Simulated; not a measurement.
**WH+ (quintet): the correlation ladder at distance W1–H2 = 2.383 Å, def2-TZVPP**

Aim: climb from Hartree-Fock through coupled cluster and multireference methods for WH+ (quintet) at one geometry and basis, and see what each rung misses.

Program: an electronic-structure code, Gaussian basis. Level of theory: def2-TZVPP, core rule «outside noble gas», up to 4 orbitals frozen. These are calculated values, not measurements.

The runs, in order: UHF; CCSD(T) on ROHF; CCSD(T) on UHF; CCSDT(Q) on ROHF; CCSDT(Q) on UHF; CASSCF and MRCISD+Q, 6 electrons in 6 orbitals; CASSCF and NEVPT2, 6 electrons in 6 orbitals; Full CI; Full CI in the symmetry of the determinant.

15 further runs of the same task are left out: 12 for a known fault of the program, 3 that didn't finish. Runs told in other sessions of the task aren't counted.

## (1) What is computed

The geometry derives from a PBE0/def2-TZVP stationary point (not a proven minimum). One bond is set to the value named and the two fragments are kept rigid. No spin-orbit coupling is included. Elements past krypton take def2 core potentials.

2 atoms, charge 1, spin multiplicity 5.

Atoms are counted from 1 here; the program's logs count them from 0.

Bond lengths: W1–H2 2.383 Å.

Coordinates:

```
W     0.0000    0.0000    0.0000
H     0.0000    0.0000    2.3830
```

In the tables R marks a restricted open-shell determinant and U an unrestricted one; 'pair' is the active space of 6 electrons in 6 orbitals; energies count from the table's Hartree-Fock row.

## (2) UHF

in.yaml

```yaml
crystal:
  periodic: [false, false, false]
  atoms:
    - {symbol: W, position_ang: [0.000000, 0.000000, 0.000000]}
    - {symbol: H, position_ang: [0.000000, 0.000000, 2.383000]}
basis:
  gaussian: {orbitals: def2-TZVPP}
total_charge: 1
magnetization: {spin_polarized: true, initial_magnetization: 4}
hamiltonian: {xc: hf}
output: {orbitals: {seedname: orbitals}}
```

The run is started by

```
$ dft run in.yaml --threads 1 --pin off --events-out ev --progress --plain --max-ram 2880MiB --backend cpu
```

The log of the run:

```text
Functional definition: HF
  name "HF"
  cite "Fock, Z. Phys. 61, 126 (1930) doi:10.1007/BF01340294"
  parent pbe
  exchange = exact_x
  correlation = 0
581 factors; their error is unknown
mean field evaluation 1: about -1810.6631 eV, gradient 1.1e1 eV
mean field evaluation 2: about -1811.3959 eV, gradient 3.3e0 eV
mean field evaluation 4: about -1811.7178 eV, gradient 1.8e0 eV
mean field evaluation 8: about -1811.7865 eV, gradient 1.9e0 eV
mean field evaluation 16: about -1812.7595 eV, gradient 4.6e-5 eV
mean field evaluation 32: about -1812.7734 eV, gradient 2.2e0 eV
mean field evaluation 64: about -1808.5538 eV, gradient 1.4e1 eV
mean field evaluation 96: about -1812.1085 eV, gradient 4.4e-1 eV
mean field evaluation 128: about -1812.7688 eV, gradient 1.3e-1 eV
mean field evaluation 160: about -1810.9748 eV, gradient 9.2e0 eV
mean field evaluation 192: about -1812.6947 eV, gradient 5.4e0 eV
mean field evaluation 224: about -1812.7844 eV, gradient 7.2e-2 eV
mean field evaluation 256: about -1812.7365 eV, gradient 4.3e-2 eV
mean field evaluation 288: about -1812.7502 eV, gradient 4.3e-2 eV
mean field evaluation 320: about -1811.7285 eV, gradient 4.2e0 eV
mean field evaluation 352: about -1811.3039 eV, gradient 9.9e-1 eV
mean field evaluation 384: about -1805.1724 eV, gradient 9.3e0 eV
mean field -1812.80852801 eV, -66.6194846387 hartree, gradient 3.3e-6 eV, S^2 6.675252; 15 other end points of the search recorded, 0 dependent functions left out
reference -1812.80852801 eV, -66.6194846387 hartree; 9, 5 occupied and 61, 65 virtual orbitals, 581 factors
Total energy: -1812.80852801 eV, -66.6194846387 hartree
```

Run time: 4.7 s. Hardware: 1 thread of AMD EPYC 7R13, shared host.

From the report: ⟨S²⟩ of the determinant 6.675 (pure quintet: 6.00). The determinant of HF (⟨S²⟩ 6.68) is far from a pure spin state, so its energy mixes those of several spin states; that is harmless only where they are near-degenerate.

## (3) CCSD(T) on ROHF

in.yaml

```yaml
crystal:
  periodic: [false, false, false]
  atoms:
    - {symbol: W, position_ang: [0.000000, 0.000000, 0.000000]}
    - {symbol: H, position_ang: [0.000000, 0.000000, 2.383000]}
basis:
  gaussian: {orbitals: def2-TZVPP}
total_charge: 1
magnetization: {spin_polarized: false, initial_magnetization: 4}
correlation: {method: ccsd_t, electrons: outside_noble_gas}
output: {forces: true}
```

Same command.

The log of the run, shortened:

```text
Functional definition: HF
  name "HF"
  cite "Fock, Z. Phys. 61, 126 (1930) doi:10.1007/BF01340294"
  parent pbe
[...]
437 factors; integrals over basis functions are off by at most 1.1e-3 eV
[...]
mean field -1811.73710442 eV, -66.5801105479 hartree, gradient 3.1e-6 eV, S^2 6.000000; 33 other end points of the search recorded, 0 dependent functions left out
[...]
determinant -1811.73710442 eV, -66.5801105479 hartree, with singles and doubles -1814.87757694 eV, -66.6955207843 hartree
determinant -1811.72639120 eV, -66.5797168444 hartree, with singles and doubles -1814.78528842 eV, -66.6921292437 hartree
determinant -1811.51813099 eV, -66.5720634229 hartree, with singles and doubles -1814.77419144 eV, -66.6917214373 hartree
determinant -1809.84951900 eV, -66.5107430631 hartree, with singles and doubles -1812.29837755 eV, -66.6007369550 hartree
[...]
determinant -1811.46112212 eV, -66.5699683856 hartree, with singles and doubles -1814.80574214 eV, -66.6928809041 hartree
unrestricted determinant -1812.80855088 eV, -66.6194854792 hartree, S^2 6.6753
4 core orbitals not correlated: weight in the atoms' cores, before any rotation towards them, 1.000 or more for the frozen orbitals, at most 0.000 for the correlated occupied ones
reference -1811.73710442 eV, -66.5801105479 hartree; 5, 1 occupied and 61, 65 virtual orbitals, 437 factors
second order -2.31050331 eV of doubles, -0.04447890 eV of singles
cycle   1  -3.07239003 eV  change   -5.3e-7 eV  update   9.5e-6
[...]
cycle  20  -3.07239030 eV  change   -9.9e-9 eV  update   2.0e-8
perturbative correction -0.11345066 eV, -0.0041692350 hartree
[...]
Total energy: -1814.92294538 eV, -66.6971880439 hartree
Atom 0 at     0.000000     0.000000     0.000000 Å, force     0.000000    -0.000000     2.266430 eV/Å
Atom 1 at     0.000000     0.000000     2.383000 Å, force    -0.000000     0.000000    -2.266430 eV/Å
Dipole moment:     0.000000    -0.000000    -0.245215 e Å
```

Run time: 33 s. Hardware: 1 thread of AMD EPYC 7R13, shared host; peak memory 0.38 GiB.

From the report: correlation -3.1858 eV; T1 0.084; largest double amplitude 0.13.

## (4) CCSD(T) on UHF

Changes to in.yaml since step 3:

```diff
@@ -8,3 +8,3 @@
 total_charge: 1
-magnetization: {spin_polarized: false, initial_magnetization: 4}
+magnetization: {spin_polarized: true, initial_magnetization: 4}
 correlation: {method: ccsd_t, electrons: outside_noble_gas}
```

Launched as before.

The log of the run, shortened:

```text
Functional definition: HF
  name "HF"
  cite "Fock, Z. Phys. 61, 126 (1930) doi:10.1007/BF01340294"
  parent pbe
[...]
437 factors; integrals over basis functions are off by at most 1.1e-3 eV
[...]
mean field -1812.80855088 eV, -66.6194854792 hartree, gradient 1.2e-8 eV, S^2 6.675251; 35 other end points of the search recorded, 0 dependent functions left out
determinant -1812.80855088 eV, -66.6194854792 hartree, with singles and doubles -1814.89040729 eV, -66.6959922912 hartree
determinant -1812.76120234 eV, -66.6177454523 hartree, with singles and doubles -1814.80601810 eV, -66.6928910454 hartree
determinant -1812.75956767 eV, -66.6176853793 hartree, with singles and doubles -1814.79228602 eV, -66.6923864009 hartree
determinant -1812.73365890 eV, -66.6167332494 hartree, with singles and doubles -1814.77134547 eV, -66.6916168497 hartree
[...]
determinant -1812.73365890 eV, -66.6167332494 hartree, with singles and doubles -1814.83311942 eV, -66.6938870006 hartree
4 core orbitals not correlated: weight in the atoms' cores, before any rotation towards them, 0.999 or more for the frozen orbitals, at most 0.000 for the correlated occupied ones
reference -1812.80855088 eV, -66.6194854792 hartree; 5, 1 occupied and 61, 65 virtual orbitals, 437 factors
second order -1.58984035 eV of doubles, -0.00000000 eV of singles
cycle   1  -2.12275627 eV  change   -3.8e-7 eV  update   8.0e-6
[...]
cycle   7  -2.12275979 eV  change   -1.9e-8 eV  update   1.7e-8
perturbative correction -0.08007746 eV, -0.0029427925 hartree
[...]
Total energy: -1815.01138814 eV, -66.7004382551 hartree
Atom 0 at     0.000000     0.000000     0.000000 Å, force     0.000000    -0.000000     2.266067 eV/Å
Atom 1 at     0.000000     0.000000     2.383000 Å, force    -0.000000     0.000000    -2.266067 eV/Å
Dipole moment:     0.000000    -0.000000    -0.251940 e Å
```

It took 37 s on 1 thread of AMD EPYC 7R13, shared host; peak memory 0.48 GiB.

From the report: ⟨S²⟩ of the determinant 6.675 (pure quintet: 6.00); correlation -2.2028 eV; T1 0.070; largest double amplitude 0.10. The determinant of CCSD(T) (⟨S²⟩ 6.68) is far from a pure spin state, so its energy mixes those of several spin states; high orders of coupled cluster remove much of that, low ones don't.

## (5) CCSDT(Q) on ROHF

in.yaml

```yaml
crystal:
  periodic: [false, false, false]
  atoms:
    - {symbol: W, position_ang: [0.000000, 0.000000, 0.000000]}
    - {symbol: H, position_ang: [0.000000, 0.000000, 2.383000]}
basis:
  gaussian: {orbitals: def2-TZVPP}
total_charge: 1
magnetization: {spin_polarized: false, initial_magnetization: 4}
correlation: {method: ccsdt_q, electrons: outside_noble_gas}
```

The run is started by

```
$ dft run in.yaml --threads 2 --pin off --events-out ev --progress --plain --max-ram 34560MiB --backend cuda --devices 0, --max-vram 37GiB
```

The log of the run, shortened:

```text
Functional definition: HF
  name "HF"
  cite "Fock, Z. Phys. 61, 126 (1930) doi:10.1007/BF01340294"
  parent pbe
[...]
804 factors; integrals over basis functions are off by at most 2.2e-7 eV
[...]
mean field -1811.73710882 eV, -66.5801107098 hartree, gradient 1.6e-8 eV, S^2 6.000000; 33 other end points of the search recorded, 0 dependent functions left out
[...]
determinant -1811.73710882 eV, -66.5801107098 hartree, with singles and doubles -1814.87757888 eV, -66.6955208557 hartree
determinant -1811.72639451 eV, -66.5797169661 hartree, with singles and doubles -1814.78528761 eV, -66.6921292139 hartree
determinant -1811.51813536 eV, -66.5720635833 hartree, with singles and doubles -1814.77415816 eV, -66.6917202142 hartree
determinant -1809.84953399 eV, -66.5107436141 hartree, with singles and doubles -1812.29785685 eV, -66.6007178197 hartree
[...]
determinant -1811.51813536 eV, -66.5720635833 hartree, with singles and doubles -1814.69537859 eV, -66.6888251186 hartree
[...]
determinant -1811.46112788 eV, -66.5699685972 hartree, with singles and doubles -1814.88005194 eV, -66.6956117390 hartree
determinant -1811.46112788 eV, -66.5699685972 hartree, with singles and doubles -1814.80574272 eV, -66.6928809253 hartree
unrestricted determinant -1812.80855729 eV, -66.6194857145 hartree, S^2 6.6753
4 core orbitals not correlated: weight in the atoms' cores, before any rotation towards them, 1.000 or more for the frozen orbitals, at most 0.000 for the correlated occupied ones
reference -1811.73710882 eV, -66.5801107098 hartree; 5, 1 occupied and 61, 65 virtual orbitals, 804 factors
second order -2.31051562 eV of doubles, -0.04447894 eV of singles
cycle   1  -2.68561339 eV  change   -3.3e-1 eV  update   1.0e-1
[...]
cycle  27  -3.20864488 eV  change   -5.1e-7 eV  update   5.0e-7
perturbative correction -0.00343153 eV, -0.0001261064 hartree
Total energy: -1814.94918524 eV, -66.6981523407 hartree
```

It took 10 s on 1 × H100 (card shared with other runs) with 2 threads of AMD EPYC 7R13, shared host; peak host memory 0.92 GiB.

From the report: correlation -3.2121 eV; T1 0.078; largest double amplitude 0.15.

## (6) CCSDT(Q) on UHF

Changes to in.yaml since step 5:

```diff
@@ -8,3 +8,3 @@
 total_charge: 1
-magnetization: {spin_polarized: false, initial_magnetization: 4}
+magnetization: {spin_polarized: true, initial_magnetization: 4}
 correlation: {method: ccsdt_q, electrons: outside_noble_gas}
```

Same command.

The log of the run, shortened:

```text
Functional definition: HF
  name "HF"
  cite "Fock, Z. Phys. 61, 126 (1930) doi:10.1007/BF01340294"
  parent pbe
[...]
804 factors; integrals over basis functions are off by at most 2.2e-7 eV
[...]
mean field -1812.80855729 eV, -66.6194857145 hartree, gradient 1.5e-6 eV, S^2 6.675251; 35 other end points of the search recorded, 0 dependent functions left out
determinant -1812.80855729 eV, -66.6194857145 hartree, with singles and doubles -1814.88991972 eV, -66.6959743732 hartree
determinant -1812.76120878 eV, -66.6177456889 hartree, with singles and doubles -1814.80599034 eV, -66.6928900253 hartree
determinant -1812.75957414 eV, -66.6176856171 hartree, with singles and doubles -1814.79230598 eV, -66.6923871344 hartree
determinant -1812.73366549 eV, -66.6167334916 hartree, with singles and doubles -1814.77131788 eV, -66.6916158360 hartree
[...]
determinant -1812.80855729 eV, -66.6194857145 hartree, with singles and doubles -1814.93130568 eV, -66.6974952791 hartree
determinant -1812.76120878 eV, -66.6177456889 hartree, with singles and doubles -1814.84917959 eV, -66.6944772009 hartree
determinant -1812.75957414 eV, -66.6176856171 hartree, with singles and doubles -1814.83397263 eV, -66.6939183555 hartree
determinant -1812.73366549 eV, -66.6167334916 hartree, with singles and doubles -1814.83311413 eV, -66.6938868061 hartree
4 core orbitals not correlated: weight in the atoms' cores, before any rotation towards them, 0.999 or more for the frozen orbitals, at most 0.000 for the correlated occupied ones
reference -1812.80855729 eV, -66.6194857145 hartree; 5, 1 occupied and 61, 65 virtual orbitals, 804 factors
second order -1.58984032 eV of doubles, -0.00000000 eV of singles
cycle   1  -1.80499465 eV  change   -2.2e-1 eV  update   5.2e-2
[...]
cycle  31  -2.24500304 eV  change    2.3e-7 eV  update   4.9e-7
perturbative correction -0.00363653 eV, -0.0001336400 hartree
Total energy: -1815.05719685 eV, -66.7021216944 hartree
```

Run time: 38 s. Hardware: 1 × H100 (card shared with other runs) with 2 threads of AMD EPYC 7R13, shared host; peak host memory 0.91 GiB.

From the report: ⟨S²⟩ of the determinant 6.675 (pure quintet: 6.00); correlation -2.2486 eV; T1 0.084; largest double amplitude 0.13. The determinant of CCSDT(Q) (⟨S²⟩ 6.68) is far from a pure spin state, so its energy mixes those of several spin states; high orders of coupled cluster remove much of that, low ones don't.

(Continued in part 2 of 2.)
